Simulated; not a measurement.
# GeH3O (doublet): trial inputs and their diagnosis at distance Ge1–O2 = 1.999 Å

2 inputs are run for GeH3O (doublet) as typed; the log has to tell whether the result can be used and what must change.

Method: the settings change from run to run; program: unnamed code, Gaussian basis.

25 further runs of the same task are left out: 2 for a mislabelled method, 19 that didn't finish, 4 set aside as unsound or not needed.

### 1 The geometry

The geometry derives from a PBE0/def2-TZVP stationary point (not a proven minimum). One bond is set to the value named and the two fragments are kept rigid. No spin-orbit coupling is included. The filled d shell of Ge may be among the frozen orbitals whatever the setting's name suggests; the logs give the count.

5 atoms, charge 0, spin multiplicity 2.

Atoms are counted from 1 here; the program's logs count them from 0.

Bond lengths: Ge1–O2 1.999 Å, Ge1–H3 1.557 Å, Ge1–H4 1.546 Å, O2–H5 0.960 Å. Angles: O2–Ge1–H3 109.0°, O2–Ge1–H4 103.7°, H3–Ge1–H4 111.8°, Ge1–O2–H5 112.6°.

### 2 Attempt 1

Input file in.yaml:

```yaml
crystal:
  periodic: [false, false, false]
  atoms:
    - {symbol: Ge, position_ang: [-0.038062, -0.017050, 0.363347]}
    - {symbol: O, position_ang: [0.091613, 0.121561, -1.626621]}
    - {symbol: H, position_ang: [0.748485, -1.275372, 0.835079]}
    - {symbol: H, position_ang: [0.616487, 1.290005, 0.865396]}
    - {symbol: H, position_ang: [-0.076119, -0.715424, -2.066132]}
basis:
  gaussian: {orbitals: cc-pVDZ}
magnetization: {spin_polarized: false, initial_magnetization: 1}
hamiltonian: {xc: pbe}
correlation: {method: fic_mrcisd_q, electrons: outside_noble_gas, active_space: {window: {electrons: 3, orbitals: 3}}}
```

Launch:

```bash
dft run in.yaml --threads 1 --pin off --events-out ev --progress --plain --max-ram 2393MiB
```

Standard output:

```text
Error: invalid value for `correlation.active_space`: it starts from restricted Hartree–Fock orbitals; set hamiltonian.xc: hf without magnetization.spin_polarized
```

Run time: 0.03 s. Hardware: 1 thread of Arm Neoverse V1, shared host.

**Diagnosis.** The run was refused. An active space is asked on a functional's orbitals. To mend it, start from Hartree-Fock.

### 3 Attempt 2

Input file in.yaml:

```yaml
crystal:
  periodic: [false, false, false]
  atoms:
    - {symbol: Ge, position_ang: [-0.038062, -0.017050, 0.363347]}
    - {symbol: O, position_ang: [0.091613, 0.121561, -1.626621]}
    - {symbol: H, position_ang: [0.748485, -1.275372, 0.835079]}
    - {symbol: H, position_ang: [0.616487, 1.290005, 0.865396]}
    - {symbol: H, position_ang: [-0.076119, -0.715424, -2.066132]}
basis:
  gaussian: {orbitals: cc-pVDZ}
magnetization: {spin_polarized: false, initial_magnetization: 9}
correlation: {method: bccd, electrons: outside_noble_gas}
output: {forces: true}
```

Same command.

Standard output, shortened:

```text
Functional definition: HF
  name "HF"
  cite "Fock, Z. Phys. 61, 126 (1930) doi:10.1007/BF01340294"
  parent pbe
[...]
585 factors; integrals over basis functions are off by at most 1.1e-3 eV
[...]
mean field -58526.26387569 eV, -2150.8005269050 hartree, gradient 3.0e-6 eV, S^2 24.750000; 1 other end points of the search recorded, 0 dependent functions left out
[...]
15 core orbitals not correlated: weight in the atoms' cores, before any rotation towards them, 0.850 or more for the frozen orbitals, at most 0.183 for the correlated occupied ones
reference -58526.26387569 eV, -2150.8005269050 hartree; 11, 2 occupied and 30, 39 virtual orbitals, 585 factors
second order -3.80688182 eV of doubles, -0.14731115 eV of singles
cycle   1  -4.45160257 eV  change   -4.9e-1 eV  update   4.4e-2
[...]
cycle  16  -4.59796549 eV  change   -3.7e-7 eV  update   5.9e-7
[...]
Total energy: -58530.86184118 eV, -2150.9694990202 hartree
Atom 0 at    -0.038062    -0.017050     0.363347 Å, force    -8.473172    -0.499170     2.865242 eV/Å
Atom 1 at     0.091613     0.121561    -1.626621 Å, force     2.179667    10.789625    -1.569624 eV/Å
Atom 2 at     0.748485    -1.275372     0.835079 Å, force     4.429021    -7.892100     2.962344 eV/Å
Atom 3 at     0.616487     1.290005     0.865396 Å, force     3.876679     8.545054     3.318167 eV/Å
Atom 4 at    -0.076119    -0.715424    -2.066132 Å, force    -2.012195   -10.943409    -7.576129 eV/Å
Dipole moment:     0.401606     0.475733     0.071370 e Å
```

Run time: 7.5 s. Hardware: 1 thread of Arm Neoverse V1, shared host.

**Diagnosis.** The run converged, which proves nothing about the input. Far too many unpaired electrons are asked for. Its energy belongs to the state of multiplicity 10, not to the doublet that was meant. Cure: set initial_magnetization to that of the wanted state.

### 4 Summary

```csv
attempt,level,ended,cause,time
1,"MRCISD+Q(3,3)/cc-pVDZ",refused,an active space is asked on a functional's orbitals,0.03 s
2,BCCD on ROHF/cc-pVDZ,converged,far too many unpaired electrons are asked for,7.5 s
```

1 refused, 1 converged. The input that converges on a wrong geometry or spin is the dangerous one: no error points at it, so geometry and ⟨S²⟩ have to be checked.
